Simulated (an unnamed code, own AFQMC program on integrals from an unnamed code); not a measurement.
# AlGeN (triplet): AFQMC on the coupled-cluster ladder at distance Al1–Ge2 = 2.405 Å, cc-pVDZ, part 2 of 2

unnamed code, Gaussian basis, and an in-house AFQMC program on its integrals; all values are calculated; cc-pVDZ, frozen cores. The steps go on from the part before.

**12. Free-projection AFQMC, CISD trial on ROHF**

It reads the integrals that the CCSD(T) run on this determinant wrote.

The run is started by

```bash
afqmc ham --method free --trial cisd --walkers 60 --time-step 0.03 --max-blocks 80 --target-error 0.00042 --factor-cut 1e-05 --seed 2047 --times 0,0.21,0.42,0.81,1.2,1.8,2.4,3 --taylor-order 8
```

Standard output:

```text
orbitals 39  electrons 7 5  factors 300 of 647
reference energy -2371.54248962 Eh
CCSD correlation -0.30104712 Eh in 29 cycles, weight of the determinant in the CISD state 0.7236
repeat  energy at the last time / Eh  error
    10  -2371.868700  0.005745
    20  -2371.867761  0.003665
    30  -2371.868793  0.002631
    40  -2371.868641  0.002047
    50  -2371.867050  0.001753
    60  -2371.868586  0.001783
    70  -2371.868671  0.001639
    80  -2371.868434  0.001575
time / (1/Eh)  energy / Eh  error  mean overlap
  0.00  -2371.843963  0.000656  1.3820
  0.21  -2371.850637  0.000617  1.3809
  0.42  -2371.854801  0.000668  1.3765
  0.81  -2371.858714  0.000691  1.3689
  1.20  -2371.860842  0.000856  1.3808
  1.80  -2371.865237  0.000906  1.3429
  2.40  -2371.867008  0.001318  1.3037
  3.00  -2371.868434  0.001575  1.2832
energy -2371.868434 +/- 0.001575 Eh
```

Energy -64541.8281 ± 0.0428 eV. The run doesn't count as converged. Caveats: remainder of the start not in the error; error above the target.

**13. CCSD(T) on UHF**

in.yaml reads:

```yaml
crystal:
  periodic: [false, false, false]
  atoms:
    - {symbol: Al, position_ang: [0.000000, -0.232198, 1.958265]}
    - {symbol: Ge, position_ang: [0.000000, 0.264811, -0.394819]}
    - {symbol: N, position_ang: [0.000000, -0.926042, -1.724698]}
basis:
  gaussian: {orbitals: cc-pVDZ}
magnetization: {spin_polarized: true, initial_magnetization: 2}
correlation: {method: ccsd_t, electrons: outside_noble_gas, hamiltonian_folder: ham}
```

The run is started by

```bash
dft run in.yaml --threads 1 --pin off --events-out ev --progress --plain --max-ram 1382MiB
```

Standard output, shortened:

```text
Functional definition: HF
  name "HF"
  cite "Fock, Z. Phys. 61, 126 (1930) doi:10.1007/BF01340294"
  parent pbe
[...]
647 factors; integrals over basis functions are off by at most 5.2e-4 eV
[...]
mean field -64534.27463734 eV, -2371.5908500200 hartree, gradient 2.7e-6 eV, S^2 3.008361; 29 other end points of the search recorded, 0 dependent functions left out
determinant -64534.27463734 eV, -2371.5908500200 hartree, with singles and doubles -64541.03173860 eV, -2371.8391689111 hartree
determinant -64534.24199472 eV, -2371.5896504257 hartree, with singles and doubles -64541.05598595 eV, -2371.8400599847 hartree
determinant -64534.19509879 eV, -2371.5879270319 hartree, with singles and doubles -64541.02354389 eV, -2371.8388677608 hartree
determinant -64534.05041912 eV, -2371.5826101522 hartree, with singles and doubles -64540.89322732 eV, -2371.8340787154 hartree
[...]
determinant -64533.46111085 eV, -2371.5609534726 hartree, with singles and doubles -64540.62660158 eV, -2371.8242804000 hartree
determinant -64533.33846082 eV, -2371.5564461673 hartree, with singles and doubles -64541.13871814 eV, -2371.8431003365 hartree
determinant -64533.33164902 eV, -2371.5561958382 hartree, with singles and doubles -64541.02282297 eV, -2371.8388412676 hartree
20 core orbitals not correlated: weight in the atoms' cores, before any rotation towards them, 0.998 or more for the frozen orbitals, at most 0.003 for the correlated occupied ones
reference -64533.33846082 eV, -2371.5564461673 hartree; 7, 5 occupied and 32, 34 virtual orbitals, 647 factors
second order -6.67247642 eV of doubles, -0.00000000 eV of singles
cycle   1  -7.80027569 eV  change   -1.8e-5 eV  update   1.0e-4
[...]
cycle   4  -7.80026699 eV  change    2.6e-6 eV  update   9.7e-6
perturbative correction -0.47956172 eV, -0.0176235680 hartree
Total energy: -64541.61828953 eV, -2371.8607242602 hartree
```

It took 56 s on 1 thread of Intel Xeon 6975P-C (Granite Rapids), shared host.

From the report: ⟨S²⟩ of the determinant 2.294 (pure triplet: 2.00); correlation -8.2798 eV; T1 0.064; largest double amplitude 0.10.

This run also writes the integrals to the folder ham.

**14. CCSDT(Q) on UHF**

Changes to in.yaml since step 13:

```diff
@@ -9,2 +9,2 @@
 magnetization: {spin_polarized: true, initial_magnetization: 2}
-correlation: {method: ccsd_t, electrons: outside_noble_gas, hamiltonian_folder: ham}
+correlation: {method: ccsdt_q, electrons: outside_noble_gas}
```

The command is unchanged.

Standard output, shortened:

```text
Functional definition: HF
  name "HF"
  cite "Fock, Z. Phys. 61, 126 (1930) doi:10.1007/BF01340294"
  parent pbe
[...]
1142 factors; integrals over basis functions are off by at most 1.5e-7 eV
[...]
mean field -64534.27481705 eV, -2371.5908566239 hartree, gradient 2.6e-6 eV, S^2 3.008367; 29 other end points of the search recorded, 0 dependent functions left out
determinant -64534.27481705 eV, -2371.5908566239 hartree, with singles and doubles -64541.03191571 eV, -2371.8391754195 hartree
determinant -64534.24217288 eV, -2371.5896569727 hartree, with singles and doubles -64541.05616319 eV, -2371.8400664982 hartree
determinant -64534.19528243 eV, -2371.5879337807 hartree, with singles and doubles -64541.02372591 eV, -2371.8388744501 hartree
determinant -64534.05059588 eV, -2371.5826166479 hartree, with singles and doubles -64540.89340077 eV, -2371.8340850896 hartree
[...]
determinant -64533.46129067 eV, -2371.5609600811 hartree, with singles and doubles -64540.62675340 eV, -2371.8242859794 hartree
determinant -64533.33862620 eV, -2371.5564522449 hartree, with singles and doubles -64541.13889373 eV, -2371.8431067894 hartree
determinant -64533.33182585 eV, -2371.5562023366 hartree, with singles and doubles -64541.02299663 eV, -2371.8388476495 hartree
[...]
20 core orbitals not correlated: weight in the atoms' cores, before any rotation towards them, 0.998 or more for the frozen orbitals, at most 0.003 for the correlated occupied ones
reference -64533.33862620 eV, -2371.5564522450 hartree; 7, 5 occupied and 32, 34 virtual orbitals, 1142 factors
second order -6.67249257 eV of doubles, -0.00000000 eV of singles
cycle   1  -7.00544298 eV  change   -3.3e-1 eV  update   1.5e-1
[...]
cycle  60  -8.49758912 eV  change   -3.4e-7 eV  update   1.5e-6
perturbative correction -0.16672549 eV, -0.0061270486 hartree
Total energy: -64542.00294081 eV, -2371.8748599340 hartree
```

Run time: 2.3 min. Hardware: 1 thread of Intel Xeon 6975P-C (Granite Rapids), shared host; peak memory 0.53 GiB.

From the report: ⟨S²⟩ of the determinant 2.294 (pure triplet: 2.00); correlation -8.6643 eV; T1 0.080; largest double amplitude 0.35.

**15. Phaseless AFQMC, CISD trial on UHF**

It reads the integrals that the CCSD(T) run on this determinant wrote.

The run is started by

```bash
afqmc ham --method phaseless --trial cisd --walkers 60 --populations 1 --least-time 40 --time-step 0.005 --steps-per-block 50 --equilibration-blocks 28 --max-blocks 300 --target-error 0.00042 --factor-cut 1e-05 --start spin_pure --seed 4050 --release-times 0.24,0.51,0.99,1.62,2.4 --release-step 0.03 --release-every 4 --taylor-order 6
```

Standard output:

```text
orbitals 39  electrons 7 5  factors 301 of 647
reference energy -2371.55644617 Eh
CCSD correlation -0.28665428 Eh in 34 cycles, weight of the determinant in the CISD state 0.7259
energy of the start -2371.820226 Eh
 block  time / (1/Eh)  mean weight  energy / Eh
     1     0.250  0.9978  -2371.825617
     2     0.500  1.0002  -2371.832068
     3     0.750  0.9995  -2371.836571
     4     1.000  1.0015  -2371.839083
     5     1.250  0.9994  -2371.853010
     6     1.500  1.0007  -2371.855903
     7     1.750  0.9988  -2371.853503
     8     2.000  1.0010  -2371.843940
     9     2.250  1.0000  -2371.840666
    10     2.500  0.9982  -2371.854205
    17     4.250  0.9996  -2371.847722
    25     6.250  0.9961  -2371.877458
    33     8.250  1.0009  -2371.865385
    41    10.250  1.0030  -2371.871978
    49    12.250  0.9998  -2371.870201
    57    14.250  1.0008  -2371.857098
    65    16.250  1.0006  -2371.853673
    73    18.250  0.9979  -2371.856103
    81    20.250  0.9999  -2371.865872
    89    22.250  1.0020  -2371.874533
    97    24.250  1.0016  -2371.842537
   105    26.250  1.0014  -2371.874471
   113    28.250  1.0000  -2371.848895
   121    30.250  0.9987  -2371.865151
   129    32.250  1.0008  -2371.856107
   137    34.250  1.0002  -2371.851986
   145    36.250  1.0016  -2371.884102
   153    38.250  1.0016  -2371.848823
   161    40.250  1.0003  -2371.865482
   169    42.250  0.9998  -2371.866501
   177    44.250  1.0005  -2371.859810
   185    46.250  1.0005  -2371.877146
   193    48.250  0.9999  -2371.877258
   201    50.250  1.0018  -2371.865803
   209    52.250  1.0036  -2371.863866
   217    54.250  0.9986  -2371.862138
   225    56.250  0.9998  -2371.844721
   233    58.250  0.9976  -2371.878056
   241    60.250  0.9972  -2371.851927
   249    62.250  0.9995  -2371.875468
   257    64.250  0.9995  -2371.874249
   265    66.250  0.9986  -2371.857280
   273    68.250  1.0003  -2371.856130
   281    70.250  0.9993  -2371.862201
   289    72.250  0.9995  -2371.863235
   297    74.250  1.0013  -2371.877351
   305    76.250  0.9985  -2371.844777
   313    78.250  1.0024  -2371.854523
   321    80.250  0.9995  -2371.864625
blocks merged  error / Eh  count
     1  0.000646  300
     2  0.000783  150
     4  0.000880  75
     8  0.000971  37
    16  0.001019  18
    32  0.000911  9
released: time / (1/Eh)  energy / Eh  error  mean overlap
  0.24  -2371.865471  0.001322  0.9984
  0.51  -2371.866282  0.001560  0.9958
  0.99  -2371.867329  0.001766  0.9708
  1.62  -2371.861715  0.001819  1.0120
  2.40  -2371.862956  0.001805  1.0158
energy -2371.862892 +/- 0.001019 Eh
```

Hardware: 1 thread of Intel Xeon 6975P-C (Granite Rapids), shared host.

Energy -64541.6773 ± 0.0277 eV. Caveats: constraint bias not in the error; error above the target.

**16. Phaseless AFQMC, single-determinant trial on UHF**

It reads the integrals that the CCSD(T) run on this determinant wrote.

The run is started by

```bash
afqmc ham --method phaseless --trial hf --walkers 120 --populations 1 --least-time 40 --time-step 0.005 --steps-per-block 20 --equilibration-blocks 112 --max-blocks 600 --target-error 0.00126 --factor-cut 1e-05 --start spin_pure --seed 7609 --taylor-order 6
```

Standard output:

```text
orbitals 39  electrons 7 5  factors 301 of 647
reference energy -2371.55644617 Eh
CCSD correlation -0.28665428 Eh in 34 cycles, weight of the determinant in the CISD state 0.7259
energy of the start -2371.560658 Eh
 block  time / (1/Eh)  mean weight  energy / Eh
     1     0.100  1.0007  -2371.606699
     2     0.200  1.0016  -2371.648498
     3     0.300  1.0014  -2371.674883
     4     0.400  1.0036  -2371.706701
     5     0.500  1.0001  -2371.729282
     6     0.600  0.9999  -2371.746206
     7     0.700  0.9994  -2371.755746
     8     0.800  1.0020  -2371.755617
     9     0.900  0.9997  -2371.765129
    10     1.000  1.0032  -2371.798817
    18     1.800  0.9987  -2371.826614
    35     3.500  1.0019  -2371.867986
    52     5.200  1.0009  -2371.839954
    69     6.900  0.9991  -2371.822747
    86     8.600  0.9998  -2371.846195
   103    10.300  1.0018  -2371.836329
   120    12.000  1.0001  -2371.862190
   137    13.700  1.0016  -2371.870361
   154    15.400  0.9981  -2371.823076
   171    17.100  1.0001  -2371.839955
   188    18.800  1.0012  -2371.825822
   205    20.500  1.0004  -2371.854706
   222    22.200  0.9988  -2371.845456
   239    23.900  1.0017  -2371.814446
   256    25.600  1.0022  -2371.942311
   273    27.300  1.0002  -2371.877458
   290    29.000  0.9986  -2371.859152
   307    30.700  1.0002  -2371.863018
   324    32.400  1.0000  -2371.836103
   341    34.100  1.0013  -2371.899025
   358    35.800  1.0019  -2371.868854
   375    37.500  1.0012  -2371.801566
   392    39.200  1.0005  -2371.882345
   409    40.900  1.0014  -2371.824768
   426    42.600  1.0000  -2371.847592
   443    44.300  1.0003  -2371.820915
   460    46.000  1.0001  -2371.861002
   477    47.700  0.9989  -2371.865935
   494    49.400  0.9985  -2371.878027
   511    51.100  1.0003  -2371.860551
   528    52.800  1.0004  -2371.873526
   545    54.500  1.0002  -2371.857141
   562    56.200  1.0010  -2371.834837
   579    57.900  1.0014  -2371.895854
   596    59.600  0.9981  -2371.861165
   613    61.300  1.0007  -2371.874327
   630    63.000  0.9979  -2371.860476
   647    64.700  1.0020  -2371.840809
   664    66.400  1.0012  -2371.856320
   681    68.100  0.9994  -2371.844829
   698    69.800  1.0002  -2371.810526
blocks merged  error / Eh  count
     1  0.001091  600
     2  0.001437  300
     4  0.001865  150
     8  0.002271  75
    16  0.002581  37
    32  0.003133  18
    64  0.002535  9
energy -2371.849807 +/- 0.003133 Eh
```

Energy -64541.3212 ± 0.0852 eV. Caveats: constraint bias not in the error; error above the target.

**17. Free-projection AFQMC, CISD trial on UHF**

It reads the integrals that the CCSD(T) run on this determinant wrote.

The run is started by

```bash
afqmc ham --method free --trial cisd --walkers 60 --time-step 0.03 --max-blocks 80 --target-error 0.00042 --factor-cut 1e-05 --seed 2047 --times 0,0.21,0.42,0.81,1.2,1.8,2.4,3 --taylor-order 8
```

Standard output:

```text
orbitals 39  electrons 7 5  factors 301 of 647
reference energy -2371.55644617 Eh
CCSD correlation -0.28665428 Eh in 34 cycles, weight of the determinant in the CISD state 0.7259
repeat  energy at the last time / Eh  error
    10  -2371.869125  0.005903
    20  -2371.865340  0.003411
    30  -2371.865366  0.002642
    40  -2371.866065  0.002148
    50  -2371.865738  0.001860
    60  -2371.865680  0.001703
    70  -2371.865291  0.001546
    80  -2371.864725  0.001384
time / (1/Eh)  energy / Eh  error  mean overlap
  0.00  -2371.843613  0.000465  1.3795
  0.21  -2371.850002  0.000569  1.3759
  0.42  -2371.853592  0.000659  1.3806
  0.81  -2371.857751  0.000686  1.3952
  1.20  -2371.858271  0.000728  1.4230
  1.80  -2371.858865  0.000999  1.4723
  2.40  -2371.859739  0.001027  1.5220
  3.00  -2371.864725  0.001384  1.4949
energy -2371.864725 +/- 0.001384 Eh
```

Energy -64541.7272 ± 0.0377 eV. The run doesn't count as converged. Caveats: remainder of the start not in the error; start not forgotten; start is not spin pure; error above the target.

**18. AFQMC on the ladder**

On the ROHF determinant, counted from CCSDT(Q) (a yardstick, not exact):

| level | energy (eV) | from CCSDT(Q) (meV) | statistical error (meV) |
| --- | --- | --- | --- |
| HF | -64532.9587 | +9071.3 |  |
| MP2 | -64540.1609 | +1869.0 |  |
| CCSD | -64541.1506 | +879.4 |  |
| CCSD(T) | -64541.6482 | +381.7 |  |
| CCSDT(Q) | -64542.0299 | 0.0 |  |
| Phaseless AFQMC, CISD trial, step 0.005, 60 walkers | -64541.6112 | +418.8 | 32.7 |
| Phaseless AFQMC, single-determinant trial, step 0.005, 120 walkers | -64541.2462 | +783.8 | 70.1 |

On the UHF determinant, counted from CCSDT(Q) (a yardstick, not exact):

| level | energy (eV) | from CCSDT(Q) (meV) | statistical error (meV) |
| --- | --- | --- | --- |
| HF | -64533.3385 | +8664.5 |  |
| MP2 | -64540.0109 | +1992.0 |  |
| CCSD | -64541.1387 | +864.2 |  |
| CCSD(T) | -64541.6183 | +384.7 |  |
| CCSDT(Q) | -64542.0029 | 0.0 |  |
| Phaseless AFQMC, CISD trial, step 0.005, 60 walkers | -64541.6773 | +325.7 | 27.7 |
| Phaseless AFQMC, single-determinant trial, step 0.005, 120 walkers | -64541.3212 | +681.7 | 85.2 |

The functionals' totals stand on their own zeros and serve differences with other points: PBE -64586.002 eV; r2SCAN -64597.858 eV; PBE0 -64587.672 eV; B3LYP -64601.418 eV; wB97M-V -64595.584 eV; B2PLYP -64583.484 eV.

**19. Results**

What follows sums up all 2 parts.

| quantity | value |
| --- | --- |
| CCSD(T) on ROHF from CCSDT(Q) | +381.7 meV |
| Phaseless AFQMC, CISD trial on ROHF from CCSDT(Q) | +418.8 ± 32.7 meV |
| Phaseless AFQMC, single-determinant trial on ROHF from CCSDT(Q) | +783.8 ± 70.1 meV |
| CCSD(T) on UHF from CCSDT(Q) | +384.7 meV |
| Phaseless AFQMC, CISD trial on UHF from CCSDT(Q) | +325.7 ± 27.7 meV |
| Phaseless AFQMC, single-determinant trial on UHF from CCSDT(Q) | +681.7 ± 85.2 meV |

**Reading.** On ROHF the phaseless walk with the CISD trial lies +418.8 meV from CCSDT(Q), 13 times its error bar. A single-determinant trial moves the result by +365.0 meV. On UHF the phaseless walk with the CISD trial lies +325.7 meV from CCSDT(Q), 12 times its error bar. A single-determinant trial moves the result by +356.1 meV. Error bars are statistical and leave out the constraint, the time step and what remains of the start.
